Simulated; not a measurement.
**C2Cl2N2Sn: single points with varied inputs**

How do the results and run time of C2Cl2N2Sn respond when the settings are drawn wide?

Method: the settings change from run to run; program: unnamed code, Gaussian basis.

1 further run of the same task is left out (for a known fault of the program). Runs told in other sessions of the task aren't counted.

## (1) The molecule

An earlier PBE0-D4 in a triple-zeta def2 set relaxation fixed the geometry. Sn takes a core potential in def2 sets; no spin-orbit term is included.

SMILES `N#[C][Sn]([Cl])([Cl])[C]#N`, 7 atoms, charge 0, spin multiplicity 1.

Atoms are counted from 1 here; the program's logs count them from 0.

Bond lengths: N1–C2 1.151 Å, C2–Sn3 2.083 Å, Sn3–Cl4 2.279 Å, Sn3–Cl5 2.279 Å, Sn3–C6 2.083 Å, C6–N7 1.151 Å. Angles: N1–C2–Sn3 179.8°, C2–Sn3–Cl4 109.3°, C2–Sn3–Cl5 109.3°, C2–Sn3–C6 109.1°, Cl4–Sn3–Cl5 110.6°, Cl4–Sn3–C6 109.3°, Cl5–Sn3–C6 109.2°, Sn3–C6–N7 179.7°.

## (2) wB97/ANO-RCC-VTZP

Options: high accuracy, the search for lower states set to full.

in.yaml

```yaml
crystal:
  periodic: [false, false, false]
  atoms:
    - {symbol: N, position_ang: [1.410285, -2.039393, 1.645043]}
    - {symbol: C, position_ang: [0.860739, -1.364741, 0.891310]}
    - {symbol: Sn, position_ang: [-0.129538, -0.146293, -0.477100]}
    - {symbol: Cl, position_ang: [-2.126965, -1.097427, -1.023621]}
    - {symbol: Cl, position_ang: [1.169352, 0.111915, -2.331622]}
    - {symbol: C, position_ang: [-0.468777, 1.717527, 0.388315]}
    - {symbol: N, position_ang: [-0.653896, 2.750313, 0.861976]}
basis:
  gaussian: {orbitals: ANO-RCC-VTZP}
hamiltonian: {xc: {name: wB97}}
accuracy: high
scf: {lower_state_search: full}
output: {forces: true}
```

Run with:

```bash
> dft run in.yaml --threads 4 --pin off --events-out ev --progress --plain --max-ram 11315MiB
```

What it wrote, shortened:

```text
Functional definition: wB97
  name "wB97"
  cite "Chai & Head-Gordon, J. Chem. Phys. 128, 084106 (2008) doi:10.1063/1.2834918"
  cite "Becke, J. Chem. Phys. 107, 8554 (1997) doi:10.1063/1.475007"
[...]
  # The coefficients of nought are those of the uniform gas.
[...]
      + integral(e_c_pw_opposite_spin*poly(b97_u_opposite, 1, cos1, cos2, cos3, cos4))
4556 factors; integrals over basis functions are off by at most 4.9e-9 eV
1009 factors; integrals over basis functions are off by at most 2.0e-9 eV
[...]
mean field -198269.92699849 eV, -7286.2854250110 hartree, gradient 2.8e-8 eV, S^2 0.000000; 0 other end points of the search recorded, 0 dependent functions left out
[...]
reference -198269.92699655 eV, -7286.2854249399 hartree; 55, 55 occupied and 201, 201 virtual orbitals, 4556 factors
Total energy: -198269.92699655 eV, -7286.2854249399 hartree
Relativity: scalar
Atom 0 at     1.410285    -2.039393     1.645043 Å, force    -0.102055     0.123471    -0.136320 eV/Å
Atom 1 at     0.860739    -1.364741     0.891310 Å, force     0.088427    -0.112842     0.108981 eV/Å
Atom 2 at    -0.129538    -0.146293    -0.477100 Å, force    -0.043232    -0.041671    -0.141369 eV/Å
Atom 3 at    -2.126965    -1.097427    -1.023621 Å, force     0.169971     0.079824     0.038961 eV/Å
Atom 4 at     1.169352     0.111915    -2.331622 Å, force    -0.114694    -0.024967     0.151949 eV/Å
Atom 5 at    -0.468777     1.717527     0.388315 Å, force    -0.030079     0.166553     0.061621 eV/Å
Atom 6 at    -0.653896     2.750313     0.861976 Å, force     0.031662    -0.190369    -0.083823 eV/Å
Dipole moment:    -0.127694    -0.125769    -0.431823 e Å
```

It took 6.6 min on 4 threads of Arm Neoverse V2, shared host; peak memory 3 GiB.

Largest force 0.210 eV/Å, dipole 2.25 D.

## (3) wB97X/def2-mTZVP

in.yaml: that of step 2 with these lines changed.

```diff
@@ -11,6 +11,3 @@
 basis:
-  gaussian: {orbitals: ANO-RCC-VTZP}
-hamiltonian: {xc: {name: wB97}}
-accuracy: high
-scf: {lower_state_search: full}
-output: {forces: true}
+  gaussian: {orbitals: def2-mTZVP}
+hamiltonian: {xc: {name: wB97X}}
```

Same command.

What it wrote, shortened:

```text
Functional definition: wB97X
  name "wB97X"
  cite "Chai & Head-Gordon, J. Chem. Phys. 128, 084106 (2008) doi:10.1063/1.2834918"
  cite "Becke, J. Chem. Phys. 107, 8554 (1997) doi:10.1063/1.475007"
[...]
  # The coefficients of nought are those of the uniform gas.
[...]
      + exact_x_lr(omega)
[...]
      + integral(e_c_pw_opposite_spin*poly(b97_u_opposite, 1, cos1, cos2, cos3, cos4))
1493 factors; their error is unknown
328 factors; integrals over basis functions are off by at most 8.5e-6 eV
[...]
mean field -35933.18221574 eV, -1320.5200900426 hartree, gradient 5.8e-5 eV, S^2 0.000000; 0 other end points of the search recorded, 0 dependent functions left out
reference -35933.18217959 eV, -1320.5200887141 hartree; 41, 41 occupied and 115, 115 virtual orbitals, 1493 factors
Total energy: -35933.18217959 eV, -1320.5200887141 hartree
```

Wall time 5.5 s (4 threads of Arm Neoverse V2, shared host); peak memory 0.5 GiB.

## (4) B97M-V/def2-TZVPP

in.yaml: that of step 3 with these lines changed.

```diff
@@ -11,3 +11,4 @@
 basis:
-  gaussian: {orbitals: def2-mTZVP}
-hamiltonian: {xc: {name: wB97X}}
+  gaussian: {orbitals: def2-TZVPP}
+hamiltonian: {xc: {name: B97M-V}}
+output: {forces: true}
```

Same command.

What it wrote, shortened:

```text
Functional definition: B97M-V
  name "B97M-V"
  cite "Mardirossian & Head-Gordon, J. Chem. Phys. 142, 074111 (2015) doi:10.1063/1.4907719"
  cite "Becke, J. Chem. Phys. 107, 8554 (1997) doi:10.1063/1.475007"
  cite "Vydrov & Van Voorhis, J. Chem. Phys. 133, 244103 (2010) doi:10.1063/1.3521275"
  # Of w^i u^j: cxij and so on, Table III.
[...]
  gx(w, u) = cx00 + cx01*u + cx02*u^2 + (cx10 + cx11*u)*w
  gss(w, u) = css00 + css02*u^2 + css10*w + (css32*w^3 + css42*w^4)*u^2
  gos(w, u) = cos00 + cos01*u + cos03*u^3 + cos10*w + cos32*w^3*u^2
[...]
      + integral(e_c_pw_mod_opposite_spin*gos(b97_w_opposite, b97_u_opposite)) + vv10(b, c)
1646 factors; their error is unknown
[...]
mean field -35927.57748751 eV, -1320.3141200792 hartree, gradient 2.5e-5 eV, S^2 0.000000; 0 other end points of the search recorded, 0 dependent functions left out
[...]
reference -35927.57755104 eV, -1320.3141224142 hartree; 41, 41 occupied and 217, 217 virtual orbitals, 1646 factors
Total energy: -35927.57755104 eV, -1320.3141224142 hartree
Atom 0 at     1.410285    -2.039393     1.645043 Å, force     0.072272    -0.092717     0.100212 eV/Å
Atom 1 at     0.860739    -1.364741     0.891310 Å, force     0.001720     0.000869    -0.001394 eV/Å
Atom 2 at    -0.129538    -0.146293    -0.477100 Å, force    -0.015392    -0.014027    -0.045421 eV/Å
Atom 3 at    -2.126965    -1.097427    -1.023621 Å, force    -0.092257    -0.044126    -0.027083 eV/Å
Atom 4 at     1.169352     0.111915    -2.331622 Å, force     0.058901     0.011020    -0.087014 eV/Å
Atom 5 at    -0.468777     1.717527     0.388315 Å, force     0.002984     0.000938    -0.002589 eV/Å
Atom 6 at    -0.653896     2.750313     0.861976 Å, force    -0.028227     0.138043     0.063288 eV/Å
Dipole moment:    -0.124646    -0.122833    -0.421983 e Å
```

Run time: 13 s. Hardware: 4 threads of Arm Neoverse V2, shared host; peak memory 0.49 GiB.

Largest force 0.154 eV/Å, dipole 2.19 D.

## (5) B3LYP/def2-TZVPD

Options: charge -1, multiplicity 2, atoms shaken by 0.15 Å, a grid of angular degree 47, D4 dispersion.

in.yaml

```yaml
crystal:
  periodic: [false, false, false]
  atoms:
    - {symbol: N, position_ang: [1.333725, -2.230766, 1.581386]}
    - {symbol: C, position_ang: [0.983752, -1.339296, 0.681678]}
    - {symbol: Sn, position_ang: [-0.162218, -0.189482, -0.561614]}
    - {symbol: Cl, position_ang: [-2.193623, -1.283230, -0.879916]}
    - {symbol: Cl, position_ang: [1.194585, 0.024062, -2.495510]}
    - {symbol: C, position_ang: [-0.560252, 1.804839, 0.090005]}
    - {symbol: N, position_ang: [-0.625735, 2.801514, 0.900377]}
basis:
  gaussian: {orbitals: def2-TZVPD, final_grid: {core_spheres: 20, valence_spheres: 16, degree: 47}}
total_charge: -1
magnetization: {spin_polarized: true, initial_magnetization: 1}
hamiltonian: {xc: {name: B3LYP}, dispersion: d4}
```

The command is unchanged.

What it wrote, shortened:

```text
Functional definition: B3LYP
  name "B3LYP"
  cite "Stephens, Devlin, Chabalowski & Frisch, J. Phys. Chem. 98, 11623 (1994) doi:10.1021/j100096a001"
  cite "Becke, Phys. Rev. A 38, 3098 (1988) doi:10.1103/PhysRevA.38.3098"
  cite "Lee, Yang & Parr, Phys. Rev. B 37, 785 (1988) doi:10.1103/PhysRevB.37.785"
  cite "Vosko, Wilk & Nusair, Can. J. Phys. 58, 1200 (1980) doi:10.1139/p80-159"
[...]
1762 factors; their error is unknown
[...]
mean field -35937.03293272 eV, -1320.6616012816 hartree, gradient 4.0e-5 eV, S^2 0.754988; 5 other end points of the search recorded, 0 dependent functions left out
reference -35937.03325518 eV, -1320.6616131317 hartree; 42, 41 occupied and 254, 255 virtual orbitals, 1762 factors
Total energy: -35937.48508734 eV, -1320.6782176576 hartree
```

Run time: 46 s. Hardware: 4 threads of Arm Neoverse V2, shared host; peak memory 1.6 GiB.

⟨S²⟩ 0.755.

## (6) wPBEh/def2-TZVP

This run has charge +1, multiplicity 2, restricted open-shell orbitals, atoms shaken by 0.03 Å, finite nuclei.

in.yaml

```yaml
crystal:
  periodic: [false, false, false]
  atoms:
    - {symbol: N, position_ang: [1.437651, -2.064652, 1.660540]}
    - {symbol: C, position_ang: [0.867060, -1.361660, 0.897073]}
    - {symbol: Sn, position_ang: [-0.148371, -0.120106, -0.464729]}
    - {symbol: Cl, position_ang: [-2.103063, -1.118833, -0.988344]}
    - {symbol: Cl, position_ang: [1.173209, 0.104127, -2.384839]}
    - {symbol: C, position_ang: [-0.467199, 1.713470, 0.386482]}
    - {symbol: N, position_ang: [-0.633328, 2.767414, 0.846769]}
basis:
  gaussian: {orbitals: def2-TZVP, nuclear_model: gaussian}
total_charge: 1
magnetization: {spin_polarized: false, initial_magnetization: 1}
hamiltonian: {xc: {name: wPBEh}}
output: {forces: true}
```

Launched as before.

What it wrote, shortened:

```text
Functional definition: wPBEh
  name "wPBEh"
  cite "Heyd, Scuseria & Ernzerhof, J. Chem. Phys. 118, 8207 (2003) doi:10.1063/1.1564060"
  cite "Krukau, Vydrov, Izmaylov & Scuseria, J. Chem. Phys. 125, 224106 (2006) doi:10.1063/1.2404663"
  cite "Heyd & Scuseria, J. Chem. Phys. 120, 7274 (2004) doi:10.1063/1.1668634"
  cite "Ernzerhof & Perdew, J. Chem. Phys. 109, 3313 (1998) doi:10.1063/1.476928"
  cite "Perdew, Burke & Ernzerhof, Phys. Rev. Lett. 77, 3865 (1996) doi:10.1103/PhysRevLett.77.3865"
  parent pbe
[...]
1667 factors; their error is unknown
97 factors; integrals over basis functions are off by at most 3.4e-7 eV
[...]
mean field -35909.35987639 eV, -1319.6446352190 hartree, gradient 2.3e-6 eV, S^2 0.750000; 22 other end points of the search recorded, 0 dependent functions left out
[...]
reference -35909.35991989 eV, -1319.6446368174 hartree; 41, 40 occupied and 207, 208 virtual orbitals, 1667 factors
Total energy: -35909.35991989 eV, -1319.6446368174 hartree
Atom 0 at     1.437651    -2.064652     1.660540 Å, force    -1.499268     1.772158    -1.883000 eV/Å
Atom 1 at     0.867060    -1.361660     0.897073 Å, force     1.596335    -1.668961     1.567853 eV/Å
Atom 2 at    -0.148371    -0.120106    -0.464729 Å, force     0.488219    -0.116512     0.442433 eV/Å
Atom 3 at    -2.103063    -1.118833    -0.988344 Å, force    -0.491287    -0.240985    -0.286199 eV/Å
Atom 4 at     1.173209     0.104127    -2.384839 Å, force    -0.043743    -0.110244     0.107607 eV/Å
Atom 5 at    -0.467199     1.713470     0.386482 Å, force    -0.226670     1.466121     0.510915 eV/Å
Atom 6 at    -0.633328     2.767414     0.846769 Å, force     0.176415    -1.101576    -0.459608 eV/Å
Dipole moment:     0.011458    -0.194244    -0.534685 e Å
```

Run time: 4.9 min. Hardware: 4 threads of Arm Neoverse V2, shared host; peak memory 1.7 GiB.

Largest force 2.989 eV/Å.

## (7) wB97/def2-TZVPD

This run has atoms shaken by 0.03 Å, a point charge of 0.50 e beside it.

in.yaml

```yaml
crystal:
  periodic: [false, false, false]
  atoms:
    - {symbol: N, position_ang: [1.439725, -2.024304, 1.620938]}
    - {symbol: C, position_ang: [0.843448, -1.325080, 0.918078]}
    - {symbol: Sn, position_ang: [-0.108183, -0.102060, -0.436805]}
    - {symbol: Cl, position_ang: [-2.144692, -1.043829, -1.031144]}
    - {symbol: Cl, position_ang: [1.165160, 0.073245, -2.311797]}
    - {symbol: C, position_ang: [-0.462822, 1.681383, 0.399260]}
    - {symbol: N, position_ang: [-0.636168, 2.738769, 0.853027]}
basis:
  gaussian: {orbitals: def2-TZVPD, point_charges: [{charge: 0.50, position_ang: [4.458, -0.702, 0.783]}]}
hamiltonian: {xc: {name: wB97}}
```

Launched as before.

What it wrote, shortened:

```text
Functional definition: wB97
  name "wB97"
  cite "Chai & Head-Gordon, J. Chem. Phys. 128, 084106 (2008) doi:10.1063/1.2834918"
  cite "Becke, J. Chem. Phys. 107, 8554 (1997) doi:10.1063/1.475007"
[...]
  # The coefficients of nought are those of the uniform gas.
[...]
      + integral(e_c_pw_opposite_spin*poly(b97_u_opposite, 1, cos1, cos2, cos3, cos4))
1670 factors; their error is unknown
569 factors; integrals over basis functions are off by at most 4.1e-5 eV
[...]
mean field -35934.34800460 eV, -1320.5629319930 hartree, gradient 4.3e-5 eV, S^2 0.000000; 0 other end points of the search recorded, 0 dependent functions left out
reference -35934.34798388 eV, -1320.5629312318 hartree; 41, 41 occupied and 255, 255 virtual orbitals, 1670 factors
Total energy: -35934.34798388 eV, -1320.5629312318 hartree
```

It took 12 s on 4 threads of Arm Neoverse V2, shared host; peak memory 0.89 GiB.

## (8) wB97/def2-TZVPD

in.yaml

```yaml
crystal:
  periodic: [false, false, false]
  atoms:
    - {symbol: N, position_ang: [1.410285, -2.039393, 1.645043]}
    - {symbol: C, position_ang: [0.860739, -1.364741, 0.891310]}
    - {symbol: Sn, position_ang: [-0.129538, -0.146293, -0.477100]}
    - {symbol: Cl, position_ang: [-2.126965, -1.097427, -1.023621]}
    - {symbol: Cl, position_ang: [1.169352, 0.111915, -2.331622]}
    - {symbol: C, position_ang: [-0.468777, 1.717527, 0.388315]}
    - {symbol: N, position_ang: [-0.653896, 2.750313, 0.861976]}
basis:
  gaussian: {orbitals: def2-TZVPD}
hamiltonian: {xc: {name: wB97}}
```

The command is unchanged.

What it wrote, shortened:

```text
Functional definition: wB97
  name "wB97"
  cite "Chai & Head-Gordon, J. Chem. Phys. 128, 084106 (2008) doi:10.1063/1.2834918"
  cite "Becke, J. Chem. Phys. 107, 8554 (1997) doi:10.1063/1.475007"
[...]
  # The coefficients of nought are those of the uniform gas.
[...]
      + integral(e_c_pw_opposite_spin*poly(b97_u_opposite, 1, cos1, cos2, cos3, cos4))
1670 factors; their error is unknown
570 factors; integrals over basis functions are off by at most 4.1e-5 eV
[...]
mean field -35934.41663480 eV, -1320.5654541065 hartree, gradient 3.6e-5 eV, S^2 0.000000; 0 other end points of the search recorded, 0 dependent functions left out
reference -35934.41661399 eV, -1320.5654533417 hartree; 41, 41 occupied and 255, 255 virtual orbitals, 1670 factors
Total energy: -35934.41661399 eV, -1320.5654533417 hartree
```

Run time: 11 s. Hardware: 4 threads of Arm Neoverse V2, shared host; peak memory 0.88 GiB.

## (9) wB97M-V/def2-TZVPP

Options: charge +1, multiplicity 2, coordinates scaled by 0.92.

in.yaml

```yaml
crystal:
  periodic: [false, false, false]
  atoms:
    - {symbol: N, position_ang: [1.297462, -1.876242, 1.513439]}
    - {symbol: C, position_ang: [0.791880, -1.255562, 0.820005]}
    - {symbol: Sn, position_ang: [-0.119175, -0.134590, -0.438932]}
    - {symbol: Cl, position_ang: [-1.956807, -1.009633, -0.941731]}
    - {symbol: Cl, position_ang: [1.075804, 0.102962, -2.145092]}
    - {symbol: C, position_ang: [-0.431275, 1.580125, 0.357250]}
    - {symbol: N, position_ang: [-0.601584, 2.530288, 0.793018]}
basis:
  gaussian: {orbitals: def2-TZVPP}
total_charge: 1
magnetization: {spin_polarized: true, initial_magnetization: 1}
hamiltonian: {xc: {name: wB97M-V}}
output: {forces: true}
```

The command is unchanged.

What it wrote, shortened:

```text
Functional definition: wB97M-V
  name "wB97M-V"
  cite "Mardirossian & Head-Gordon, J. Chem. Phys. 144, 214110 (2016) doi:10.1063/1.4952647"
  cite "Becke, J. Chem. Phys. 107, 8554 (1997) doi:10.1063/1.475007"
  cite "Vydrov & Van Voorhis, J. Chem. Phys. 133, 244103 (2010) doi:10.1063/1.3521275"
  # Of w^i u^j: cxij and so on, Table III.
[...]
  gx(w, u) = 1 - cx + cx01*u + cx10*w
  gss(w, u) = css00 + css04*u^4 + css10*w + css20*w^2 + css43*w^4*u^3
  gos(w, u) = cos00 + cos10*w + (cos20 + cos21*u)*w^2 + (cos60 + cos61*u)*w^6
[...]
      + integral(e_c_pw_mod_opposite_spin*gos(b97_w_opposite, b97_u_opposite)) + vv10(b, c)
1722 factors; their error is unknown
301 factors; integrals over basis functions are off by at most 1.3e-5 eV
[...]
mean field -35915.38375592 eV, -1319.8660087087 hartree, gradient 7.0e-6 eV, S^2 0.760395; 6 other end points of the search recorded, 0 dependent functions left out
[...]
reference -35915.38380189 eV, -1319.8660103978 hartree; 41, 40 occupied and 217, 218 virtual orbitals, 1722 factors
Total energy: -35915.38380189 eV, -1319.8660103978 hartree
Atom 0 at     1.297462    -1.876242     1.513439 Å, force     7.237514    -8.867559     9.947883 eV/Å
Atom 1 at     0.791880    -1.255562     0.820005 Å, force    -5.476540     6.505582    -7.698950 eV/Å
Atom 2 at    -0.119175    -0.134590    -0.438932 Å, force     1.110543     1.105263     3.840827 eV/Å
Atom 3 at    -1.956807    -1.009633    -0.941731 Å, force    -4.976111    -2.498178    -2.151490 eV/Å
Atom 4 at     1.075804     0.102962    -2.145092 Å, force     2.825107     0.363418    -5.247756 eV/Å
Atom 5 at    -0.431275     1.580125     0.357250 Å, force     1.708355   -10.203920    -4.954776 eV/Å
Atom 6 at    -0.601584     2.530288     0.793018 Å, force    -2.428868    13.595393     6.264262 eV/Å
Dipole moment:    -0.297112    -0.294081    -1.015713 e Å
```

It took 2.6 min on 4 threads of Arm Neoverse V2, shared host; peak memory 2.1 GiB.

Largest force 15.165 eV/Å, ⟨S²⟩ 0.760.

## (10) The runs in one table

```tsv
level	charge	multiplicity	geometry	functions	energy (eV)	time
wB97/ANO-RCC-VTZP	0	1	relaxed	256	-198269.927	6.6 min
wB97X/def2-mTZVP	0	1	relaxed	156	-35933.182	5.5 s
B97M-V/def2-TZVPP	0	1	relaxed	258	-35927.578	13 s
B3LYP/def2-TZVPD	-1	2	shaken	296	-35937.485	46 s
wPBEh/def2-TZVP	1	2	shaken	248	-35909.360	4.9 min
wB97/def2-TZVPD	0	1	shaken, point charge	296	-35934.348	12 s
wB97/def2-TZVPD	0	1	relaxed	296	-35934.417	11 s
wB97M-V/def2-TZVPP	1	2	scaled	258	-35915.384	2.6 min
```

## (11) Summary of results

```
                                         quantity                       value
                                             runs                           8
                                         quickest     wB97X/def2-mTZVP, 5.5 s
                                          slowest  wB97/ANO-RCC-VTZP, 6.6 min
spread of total energies, same state and geometry                 162342.3 eV
                  dipole, same state and geometry              2.19 to 2.25 D
```

wB97/ANO-RCC-VTZP took 72 times as long as wB97X/def2-mTZVP. The jobs differ in tasks and options as well as level. Total energies at one charge and spin differ by 162342 eV between levels, so only differences within one level mean anything. Some of these runs are scalar-relativistic and others not, which shifts the totals of all-electron atoms past neon by several eV an atom and more; core potentials, where a basis has them, take the core out of the total altogether. At the PBE0-D4/def2-TZVP geometry and in the same state, the sound runs without point charges leave forces up to 0.21 eV/Å (wB97/ANO-RCC-VTZP).
